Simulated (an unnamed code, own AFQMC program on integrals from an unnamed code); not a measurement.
# CHGe (doublet): quantum Monte Carlo beside coupled cluster at scale of all distances = 1.128, cc-pVDZ, part 2 of 2

unnamed code, Gaussian basis, and an in-house AFQMC program on its integrals; all values are calculated; cc-pVDZ, frozen cores. Earlier steps stand in the parts before.

## 13. Phaseless AFQMC, single-determinant trial on ROHF (settings varied)

It reads the integrals that the CCSD(T) run on this determinant wrote.

Command:

```bash
> afqmc ham --method phaseless --trial hf --walkers 40 --populations 1 --least-time 40 --time-step 0.005 --steps-per-block 25 --equilibration-blocks 48 --max-blocks 480 --target-error 0.00072 --factor-cut 0.001 --start determinant --seed 1268 --taylor-order 8
```

What it wrote:

```text
orbitals 31  electrons 5 4  factors 149 of 504
reference energy -2113.51492828 Eh
CCSD correlation -0.24657940 Eh in 18 cycles, weight of the determinant in the CISD state 0.7364
energy of the start -2113.514928 Eh
 block  time / (1/Eh)  mean weight  energy / Eh
     1     0.125  1.0025  -2113.562899
     2     0.250  1.0023  -2113.592374
     3     0.375  0.9983  -2113.601759
     4     0.500  1.0035  -2113.629827
     5     0.625  1.0024  -2113.644163
     6     0.750  1.0038  -2113.665737
     7     0.875  1.0002  -2113.685136
     8     1.000  1.0022  -2113.704516
     9     1.125  0.9971  -2113.728887
    10     1.250  0.9991  -2113.727314
    14     1.750  1.0027  -2113.723838
    27     3.375  1.0014  -2113.810396
    40     5.000  0.9990  -2113.687376
    53     6.625  1.0015  -2113.736723
    66     8.250  1.0001  -2113.863653
    79     9.875  1.0014  -2113.725484
    92    11.500  0.9991  -2113.761505
   105    13.125  1.0001  -2113.709505
   118    14.750  0.9981  -2113.774699
   131    16.375  1.0009  -2113.822897
   144    18.000  0.9998  -2113.780823
   157    19.625  0.9996  -2113.771926
   170    21.250  1.0009  -2113.732413
   183    22.875  1.0006  -2113.863993
   196    24.500  0.9974  -2113.761843
   209    26.125  0.9995  -2113.727690
   222    27.750  1.0021  -2113.801519
   235    29.375  0.9977  -2113.813639
   248    31.000  1.0021  -2113.807930
   261    32.625  1.0007  -2113.815074
   274    34.250  1.0034  -2113.731422
   287    35.875  0.9987  -2113.721470
   300    37.500  0.9992  -2113.695576
   313    39.125  1.0001  -2113.809997
   326    40.750  0.9958  -2113.802762
   339    42.375  0.9997  -2113.734483
   352    44.000  1.0003  -2113.884345
   365    45.625  1.0000  -2113.738840
   378    47.250  1.0023  -2113.787188
   391    48.875  0.9995  -2113.801471
   404    50.500  1.0007  -2113.783761
   417    52.125  1.0010  -2113.725452
   430    53.750  1.0009  -2113.780388
   443    55.375  0.9991  -2113.887722
   456    57.000  1.0018  -2113.756159
   469    58.625  1.0028  -2113.822153
   482    60.250  1.0009  -2113.748822
   495    61.875  0.9968  -2113.732129
   508    63.500  0.9946  -2113.789962
   521    65.125  0.9999  -2113.703127
blocks merged  error / Eh  count
     1  0.002108  480
     2  0.002798  240
     4  0.003676  120
     8  0.004628  60
    16  0.005453  30
    32  0.005980  15
energy -2113.773150 +/- 0.005453 Eh
```

Energy -57518.6976 ± 0.1484 eV. The run doesn't count as converged. Caveats: constraint bias not in the error; error above the target.

## 14. Phaseless AFQMC, first-order trial on ROHF (settings varied)

It reads the integrals that the CCSD(T) run on this determinant wrote.

Command:

```bash
> afqmc ham --method phaseless --trial mp1 --walkers 20 --populations 1 --least-time 40 --time-step 0.005 --steps-per-block 25 --equilibration-blocks 80 --max-blocks 480 --target-error 0.00072 --factor-cut 1e-05 --start spin_pure --seed 3027 --taylor-order 8
```

What it wrote:

```text
orbitals 31  electrons 5 4  factors 226 of 504
reference energy -2113.51492828 Eh
CCSD correlation -0.24659877 Eh in 18 cycles, weight of the determinant in the CISD state 0.7364
energy of the start -2113.726674 Eh
 block  time / (1/Eh)  mean weight  energy / Eh
     1     0.125  0.9999  -2113.728914
     2     0.250  1.0018  -2113.731232
     3     0.375  0.9965  -2113.736360
     4     0.500  0.9999  -2113.733803
     5     0.625  0.9987  -2113.739643
     6     0.750  0.9964  -2113.744021
     7     0.875  0.9975  -2113.738952
     8     1.000  0.9982  -2113.738906
     9     1.125  1.0012  -2113.764201
    10     1.250  1.0005  -2113.754468
    15     1.875  0.9987  -2113.754878
    29     3.625  1.0023  -2113.798631
    43     5.375  0.9981  -2113.746196
    57     7.125  1.0019  -2113.780562
    71     8.875  1.0086  -2113.770508
    85    10.625  0.9965  -2113.770053
    99    12.375  0.9988  -2113.788745
   113    14.125  1.0003  -2113.767395
   127    15.875  1.0001  -2113.769160
   141    17.625  1.0027  -2113.763110
   155    19.375  0.9992  -2113.781063
   169    21.125  1.0017  -2113.790975
   183    22.875  0.9989  -2113.791934
   197    24.625  1.0037  -2113.820848
   211    26.375  1.0007  -2113.799312
   225    28.125  0.9984  -2113.787742
   239    29.875  1.0029  -2113.791790
   253    31.625  1.0004  -2113.794813
   267    33.375  0.9979  -2113.781516
   281    35.125  1.0041  -2113.791909
   295    36.875  0.9974  -2113.772011
   309    38.625  0.9979  -2113.768477
   323    40.375  0.9999  -2113.775745
   337    42.125  0.9974  -2113.785175
   351    43.875  0.9969  -2113.797443
   365    45.625  0.9999  -2113.765590
   379    47.375  1.0018  -2113.780316
   393    49.125  1.0025  -2113.780990
   407    50.875  1.0002  -2113.816480
   421    52.625  1.0029  -2113.776799
   435    54.375  1.0007  -2113.827711
   449    56.125  0.9999  -2113.787988
   463    57.875  1.0031  -2113.774481
   477    59.625  1.0014  -2113.783951
   491    61.375  0.9977  -2113.768020
   505    63.125  1.0047  -2113.774343
   519    64.875  1.0046  -2113.809478
   533    66.625  0.9986  -2113.846894
   547    68.375  1.0007  -2113.784860
blocks merged  error / Eh  count
     1  0.000891  480
     2  0.001130  240
     4  0.001436  120
     8  0.001655  60
    16  0.001781  30
    32  0.001212  15
energy -2113.784636 +/- 0.001781 Eh
```

Energy -57519.0102 ± 0.0485 eV. Caveats: constraint bias not in the error; error above the target.

## 15. CCSD(T) on UHF

File in.yaml:

```yaml
crystal:
  periodic: [false, false, false]
  atoms:
    - {symbol: Ge, position_ang: [0.000000, 0.000000, 0.090539]}
    - {symbol: C, position_ang: [0.000000, 0.000000, -1.919677]}
    - {symbol: H, position_ang: [0.000000, 0.000000, 1.829138]}
basis:
  gaussian: {orbitals: cc-pVDZ}
magnetization: {spin_polarized: true, initial_magnetization: 1}
correlation: {method: ccsd_t, electrons: outside_noble_gas, hamiltonian_folder: ham}
```

Command:

```bash
> dft run in.yaml --threads 1 --pin off --events-out ev --progress --plain --max-ram 1382MiB
```

What it wrote, shortened:

```text
Functional definition: HF
  name "HF"
  cite "Fock, Z. Phys. 61, 126 (1930) doi:10.1007/BF01340294"
  parent pbe
[...]
504 factors; integrals over basis functions are off by at most 1.2e-3 eV
[...]
mean field -57512.89282657 eV, -2113.5598277377 hartree, gradient 1.7e-6 eV, S^2 1.963223; 21 other end points of the search recorded, 0 dependent functions left out
determinant -57512.89282657 eV, -2113.5598277377 hartree, with singles and doubles -57518.27428867 eV, -2113.7575928221 hartree
determinant -57512.54117327 eV, -2113.5469047171 hartree, with singles and doubles -57518.19254803 eV, -2113.7545889091 hartree
determinant -57512.05649227 eV, -2113.5290930189 hartree, with singles and doubles -57518.29325306 eV, -2113.7582897504 hartree
determinant -57512.03393946 eV, -2113.5282642184 hartree, with singles and doubles -57516.60584297 eV, -2113.6962785733 hartree
[...]
determinant -57512.89282657 eV, -2113.5598277377 hartree, with singles and doubles -57518.34921121 eV, -2113.7603461746 hartree
determinant -57512.54117327 eV, -2113.5469047171 hartree, with singles and doubles -57518.28218203 eV, -2113.7578828976 hartree
determinant -57512.05649227 eV, -2113.5290930189 hartree, with singles and doubles -57518.37938257 eV, -2113.7614549518 hartree
15 core orbitals not correlated: weight in the atoms' cores, before any rotation towards them, 0.999 or more for the frozen orbitals, at most 0.001 for the correlated occupied ones
reference -57512.89282657 eV, -2113.5598277377 hartree; 5, 4 occupied and 26, 27 virtual orbitals, 504 factors
second order -3.86094879 eV of doubles, -0.00000000 eV of singles
cycle   1  -5.45638736 eV  change   -2.7e-6 eV  update   3.4e-6
perturbative correction -0.39103386 eV, -0.0143702294 hartree
WARN: the results are in doubt because among natural orbitals full CI differs from the method by -0.082 eV
Total energy: -57518.74024780 eV, -2113.7747165042 hartree
In doubt: among natural orbitals full CI differs from the method by -0.082 eV
```

Run time: 15 s. Hardware: 1 thread of Intel Xeon 6975P-C (Granite Rapids), shared host.

From the report: ⟨S²⟩ of the determinant 1.963 (pure doublet: 0.75); correlation -5.8474 eV; T1 0.118; largest double amplitude 0.19. The determinant is far from a pure spin state, so its energy mixes those of several spin states (harmless only where they are near-degenerate, as at dissociation). The program marks this result as in doubt; its last lines say why.

This run also writes the integrals to the folder ham.

## 16. CCSDT(Q) on UHF

Edit in.yaml of step 15 so:

```diff
@@ -9,2 +9,2 @@
 magnetization: {spin_polarized: true, initial_magnetization: 1}
-correlation: {method: ccsd_t, electrons: outside_noble_gas, hamiltonian_folder: ham}
+correlation: {method: ccsdt_q, electrons: outside_noble_gas}
```

Same command.

What it wrote, shortened:

```text
Functional definition: HF
  name "HF"
  cite "Fock, Z. Phys. 61, 126 (1930) doi:10.1007/BF01340294"
  parent pbe
[...]
866 factors; integrals over basis functions are off by at most 2.4e-7 eV
[...]
mean field -57512.89291018 eV, -2113.5598308103 hartree, gradient 1.8e-6 eV, S^2 1.963227; 18 other end points of the search recorded, 0 dependent functions left out
determinant -57512.89291018 eV, -2113.5598308103 hartree, with singles and doubles -57518.27437057 eV, -2113.7575958319 hartree
determinant -57512.54125815 eV, -2113.5469078363 hartree, with singles and doubles -57518.19263236 eV, -2113.7545920080 hartree
determinant -57512.05658044 eV, -2113.5290962592 hartree, with singles and doubles -57518.29333418 eV, -2113.7582927314 hartree
determinant -57512.03401712 eV, -2113.5282670723 hartree, with singles and doubles -57516.60591987 eV, -2113.6962813995 hartree
[...]
determinant -57512.89291018 eV, -2113.5598308103 hartree, with singles and doubles -57518.34929670 eV, -2113.7603493164 hartree
determinant -57512.54125815 eV, -2113.5469078363 hartree, with singles and doubles -57518.28226776 eV, -2113.7578860480 hartree
determinant -57512.05658044 eV, -2113.5290962592 hartree, with singles and doubles -57518.37946746 eV, -2113.7614580713 hartree
15 core orbitals not correlated: weight in the atoms' cores, before any rotation towards them, 0.999 or more for the frozen orbitals, at most 0.001 for the correlated occupied ones
reference -57512.89291018 eV, -2113.5598308103 hartree; 5, 4 occupied and 26, 27 virtual orbitals, 866 factors
second order -3.86095665 eV of doubles, -0.00000000 eV of singles
cycle   1  -4.49117981 eV  change   -6.3e-1 eV  update   1.2e-1
[...]
cycle  37  -6.02762731 eV  change   -1.1e-7 eV  update   9.9e-8
perturbative correction -0.08324486 eV, -0.0030591922 hartree
Total energy: -57519.00378235 eV, -2113.7844012203 hartree
```

It took 26 s on 1 thread of Intel Xeon 6975P-C (Granite Rapids), shared host.

From the report: ⟨S²⟩ of the determinant 1.963 (pure doublet: 0.75); correlation -6.1109 eV; T1 0.151; largest double amplitude 0.29. The determinant is far from a pure spin state, so its energy mixes those of several spin states (harmless only where they are near-degenerate, as at dissociation).

## 17. Phaseless AFQMC, single-determinant trial on UHF

It reads the integrals that the CCSD(T) run on this determinant wrote.

Command:

```bash
> afqmc ham --method phaseless --trial hf --walkers 120 --populations 1 --least-time 40 --time-step 0.005 --steps-per-block 20 --equilibration-blocks 112 --max-blocks 600 --target-error 0.00108 --factor-cut 1e-05 --start spin_pure --seed 9082 --taylor-order 6
```

What it wrote:

```text
orbitals 31  electrons 5 4  factors 226 of 504
reference energy -2113.55982774 Eh
CCSD correlation -0.20051832 Eh in 22 cycles, weight of the determinant in the CISD state 0.6315
energy of the start -2113.579752 Eh
 block  time / (1/Eh)  mean weight  energy / Eh
     1     0.100  1.0010  -2113.610659
     2     0.200  1.0004  -2113.639481
     3     0.300  1.0001  -2113.656418
     4     0.400  1.0023  -2113.671736
     5     0.500  1.0017  -2113.687114
     6     0.600  1.0009  -2113.699046
     7     0.700  1.0012  -2113.716488
     8     0.800  1.0010  -2113.718616
     9     0.900  0.9995  -2113.726932
    10     1.000  1.0014  -2113.733322
    18     1.800  0.9999  -2113.783444
    35     3.500  1.0007  -2113.769697
    52     5.200  0.9999  -2113.781375
    69     6.900  1.0011  -2113.795161
    86     8.600  0.9990  -2113.782919
   103    10.300  0.9991  -2113.764423
   120    12.000  0.9996  -2113.787693
   137    13.700  0.9999  -2113.788528
   154    15.400  1.0000  -2113.767797
   171    17.100  1.0008  -2113.766610
   188    18.800  0.9997  -2113.808381
   205    20.500  0.9993  -2113.783723
   222    22.200  0.9998  -2113.764727
   239    23.900  0.9984  -2113.785395
   256    25.600  1.0003  -2113.766525
   273    27.300  1.0010  -2113.762286
   290    29.000  1.0031  -2113.803092
   307    30.700  1.0013  -2113.800022
   324    32.400  1.0006  -2113.781836
   341    34.100  0.9977  -2113.742342
   358    35.800  0.9997  -2113.785556
   375    37.500  1.0013  -2113.805492
   392    39.200  1.0005  -2113.761320
   409    40.900  1.0007  -2113.775426
   426    42.600  0.9987  -2113.764432
   443    44.300  0.9993  -2113.823989
   460    46.000  1.0001  -2113.771393
   477    47.700  1.0000  -2113.786339
   494    49.400  0.9989  -2113.780157
   511    51.100  1.0003  -2113.777591
   528    52.800  0.9994  -2113.776060
   545    54.500  1.0021  -2113.797645
   562    56.200  0.9991  -2113.771628
   579    57.900  1.0011  -2113.806053
   596    59.600  1.0002  -2113.800496
   613    61.300  0.9989  -2113.785965
   630    63.000  0.9988  -2113.811279
   647    64.700  0.9990  -2113.793911
   664    66.400  1.0012  -2113.772431
   681    68.100  1.0021  -2113.777966
   698    69.800  0.9996  -2113.751496
blocks merged  error / Eh  count
     1  0.000649  600
     2  0.000867  300
     4  0.001151  150
     8  0.001494  75
    16  0.001837  37
    32  0.002304  18
    64  0.002507  9
energy -2113.782452 +/- 0.002304 Eh
```

Energy -57518.9507 ± 0.0627 eV. The run doesn't count as converged. Caveats: constraint bias not in the error; error not settled; error above the target; large difference.

## 18. Phaseless AFQMC, single-determinant trial on UHF (settings varied)

It reads the integrals that the CCSD(T) run on this determinant wrote.

Command:

```bash
> afqmc ham --method phaseless --trial hf --walkers 40 --populations 1 --least-time 40 --time-step 0.005 --steps-per-block 25 --equilibration-blocks 48 --max-blocks 480 --target-error 0.00072 --factor-cut 0.001 --start determinant --seed 1268 --taylor-order 8
```

What it wrote:

```text
orbitals 31  electrons 5 4  factors 149 of 504
reference energy -2113.55982774 Eh
CCSD correlation -0.20049378 Eh in 22 cycles, weight of the determinant in the CISD state 0.6317
energy of the start -2113.559828 Eh
 block  time / (1/Eh)  mean weight  energy / Eh
     1     0.125  1.0021  -2113.597929
     2     0.250  1.0020  -2113.622352
     3     0.375  0.9982  -2113.632396
     4     0.500  1.0031  -2113.649328
     5     0.625  1.0019  -2113.662580
     6     0.750  1.0032  -2113.676591
     7     0.875  1.0004  -2113.693644
     8     1.000  1.0018  -2113.711668
     9     1.125  0.9976  -2113.734671
    10     1.250  0.9998  -2113.728172
    14     1.750  1.0020  -2113.719849
    27     3.375  1.0016  -2113.775110
    40     5.000  0.9992  -2113.718610
    53     6.625  1.0015  -2113.721297
    66     8.250  0.9990  -2113.770358
    79     9.875  1.0010  -2113.742791
    92    11.500  1.0003  -2113.748858
   105    13.125  0.9994  -2113.716786
   118    14.750  1.0009  -2113.771787
   131    16.375  0.9988  -2113.805916
   144    18.000  1.0000  -2113.772523
   157    19.625  1.0000  -2113.757781
   170    21.250  1.0002  -2113.778820
   183    22.875  0.9999  -2113.772353
   196    24.500  0.9997  -2113.766553
   209    26.125  0.9988  -2113.744730
   222    27.750  1.0009  -2113.783504
   235    29.375  0.9997  -2113.772322
   248    31.000  1.0012  -2113.774100
   261    32.625  1.0013  -2113.827420
   274    34.250  1.0020  -2113.768226
   287    35.875  0.9997  -2113.769185
   300    37.500  1.0020  -2113.760354
   313    39.125  0.9993  -2113.808148
   326    40.750  0.9985  -2113.852848
   339    42.375  0.9995  -2113.785369
   352    44.000  1.0012  -2113.810359
   365    45.625  0.9994  -2113.755891
   378    47.250  1.0011  -2113.755908
   391    48.875  1.0001  -2113.776175
   404    50.500  0.9996  -2113.797782
   417    52.125  0.9995  -2113.747012
   430    53.750  0.9994  -2113.782060
   443    55.375  0.9995  -2113.802348
   456    57.000  1.0033  -2113.749345
   469    58.625  1.0029  -2113.805168
   482    60.250  0.9989  -2113.813287
   495    61.875  0.9973  -2113.766568
   508    63.500  0.9978  -2113.775235
   521    65.125  0.9997  -2113.722507
blocks merged  error / Eh  count
     1  0.001307  480
     2  0.001745  240
     4  0.002297  120
     8  0.002840  60
    16  0.003624  30
    32  0.004650  15
energy -2113.773130 +/- 0.003624 Eh
```

Energy -57518.6971 ± 0.0986 eV. The run doesn't count as converged. Caveats: constraint bias not in the error; error not settled; halves of the run differ; error above the target; large difference. The error still grows with block length (0.0773 to 0.1265 eV), so the bar may be too small.

## 19. Phaseless AFQMC, first-order trial on UHF (settings varied)

It reads the integrals that the CCSD(T) run on this determinant wrote.

Command:

```bash
> afqmc ham --method phaseless --trial mp1 --walkers 20 --populations 1 --least-time 40 --time-step 0.005 --steps-per-block 25 --equilibration-blocks 80 --max-blocks 480 --target-error 0.00072 --factor-cut 1e-05 --start spin_pure --seed 3027 --taylor-order 8
```

What it wrote:

```text
orbitals 31  electrons 5 4  factors 226 of 504
reference energy -2113.55982774 Eh
CCSD correlation -0.20051832 Eh in 22 cycles, weight of the determinant in the CISD state 0.6315
energy of the start -2113.746274 Eh
 block  time / (1/Eh)  mean weight  energy / Eh
     1     0.125  1.0003  -2113.750679
     2     0.250  1.0017  -2113.753663
     3     0.375  0.9969  -2113.760489
     4     0.500  1.0001  -2113.760997
     5     0.625  0.9988  -2113.763847
     6     0.750  0.9958  -2113.767443
     7     0.875  0.9978  -2113.767402
     8     1.000  0.9981  -2113.768133
     9     1.125  1.0022  -2113.786914
    10     1.250  1.0007  -2113.775093
    15     1.875  0.9990  -2113.776405
    29     3.625  1.0016  -2113.806793
    43     5.375  0.9989  -2113.776226
    57     7.125  1.0020  -2113.792474
    71     8.875  1.0009  -2113.778475
    85    10.625  0.9963  -2113.752052
    99    12.375  1.0000  -2113.783646
   113    14.125  1.0009  -2113.784478
   127    15.875  1.0002  -2113.790378
   141    17.625  1.0008  -2113.790076
   155    19.375  1.0004  -2113.781588
   169    21.125  1.0011  -2113.783456
   183    22.875  0.9991  -2113.794202
   197    24.625  1.0015  -2113.801715
   211    26.375  1.0018  -2113.768048
   225    28.125  0.9981  -2113.777263
   239    29.875  1.0019  -2113.788565
   253    31.625  0.9990  -2113.771509
   267    33.375  0.9997  -2113.773143
   281    35.125  1.0038  -2113.784057
   295    36.875  0.9978  -2113.772423
   309    38.625  0.9997  -2113.778828
   323    40.375  0.9999  -2113.778652
   337    42.125  0.9983  -2113.761198
   351    43.875  0.9976  -2113.772497
   365    45.625  0.9991  -2113.783452
   379    47.375  1.0015  -2113.774863
   393    49.125  1.0025  -2113.781616
   407    50.875  1.0005  -2113.788722
   421    52.625  1.0021  -2113.778977
   435    54.375  0.9999  -2113.784968
   449    56.125  1.0012  -2113.789372
   463    57.875  1.0025  -2113.772633
   477    59.625  0.9998  -2113.778437
   491    61.375  0.9973  -2113.773935
   505    63.125  0.9957  -2113.766878
   519    64.875  0.9973  -2113.793216
   533    66.625  1.0018  -2113.783027
   547    68.375  0.9999  -2113.790536
blocks merged  error / Eh  count
     1  0.000568  480
     2  0.000750  240
     4  0.000969  120
     8  0.001236  60
    16  0.001506  30
    32  0.001767  15
energy -2113.782543 +/- 0.001506 Eh
```

Energy -57518.9532 ± 0.0410 eV. Caveats: constraint bias not in the error; error above the target; large difference.

## 20. AFQMC on the ladder

On the ROHF determinant, counted from CCSDT(Q) (a yardstick, not exact):

| level | energy (eV) | from CCSDT(Q) (kcal/mol) | statistical error (kcal/mol) |
| --- | --- | --- | --- |
| HF | -57511.6711 | +169.10 |  |
| MP2 | -57517.4882 | +34.95 |  |
| CCSD | -57518.3813 | +14.35 |  |
| CCSD(T) | -57518.8949 | +2.51 |  |
| CCSDT(Q) | -57519.0037 | 0.00 |  |
| Phaseless AFQMC, CISD trial, step 0.005, 60 walkers | -57518.8240 | +4.15 | 0.60 |
| Phaseless AFQMC, first-order trial, step 0.005, 20 walkers | -57519.0102 | -0.15 | 1.12 |

On the UHF determinant, counted from CCSDT(Q) (a yardstick, not exact):

| level | energy (eV) | from CCSDT(Q) (kcal/mol) | statistical error (kcal/mol) |
| --- | --- | --- | --- |
| HF | -57512.8928 | +140.92 |  |
| MP2 | -57516.7538 | +51.89 |  |
| CCSD | -57518.3492 | +15.09 |  |
| CCSD(T) | -57518.7402 | +6.08 |  |
| CCSDT(Q) | -57519.0038 | 0.00 |  |
| Phaseless AFQMC, first-order trial, step 0.005, 20 walkers | -57518.9532 | +1.17 | 0.95 |

The functionals' totals stand on their own zeros and serve differences with other points: PBE -57554.076 eV; r2SCAN -57562.811 eV; PBE0 -57555.104 eV; B3LYP -57565.055 eV; wB97M-V -57559.829 eV; B2PLYP -57551.065 eV.

## 21. Results

The summary covers parts 1 to 2.

| quantity | value |
| --- | --- |
| CCSD(T) on ROHF from CCSDT(Q) | +2.51 kcal/mol |
| Phaseless AFQMC, CISD trial on ROHF from CCSDT(Q) | +4.15 ± 0.60 kcal/mol |
| CCSD(T) on UHF from CCSDT(Q) | +6.08 kcal/mol |

What this shows: On ROHF the phaseless walk with the CISD trial lies +4.15 kcal/mol from CCSDT(Q), 7 times its error bar. Error bars are statistical and leave out the constraint, the time step and what remains of the start.
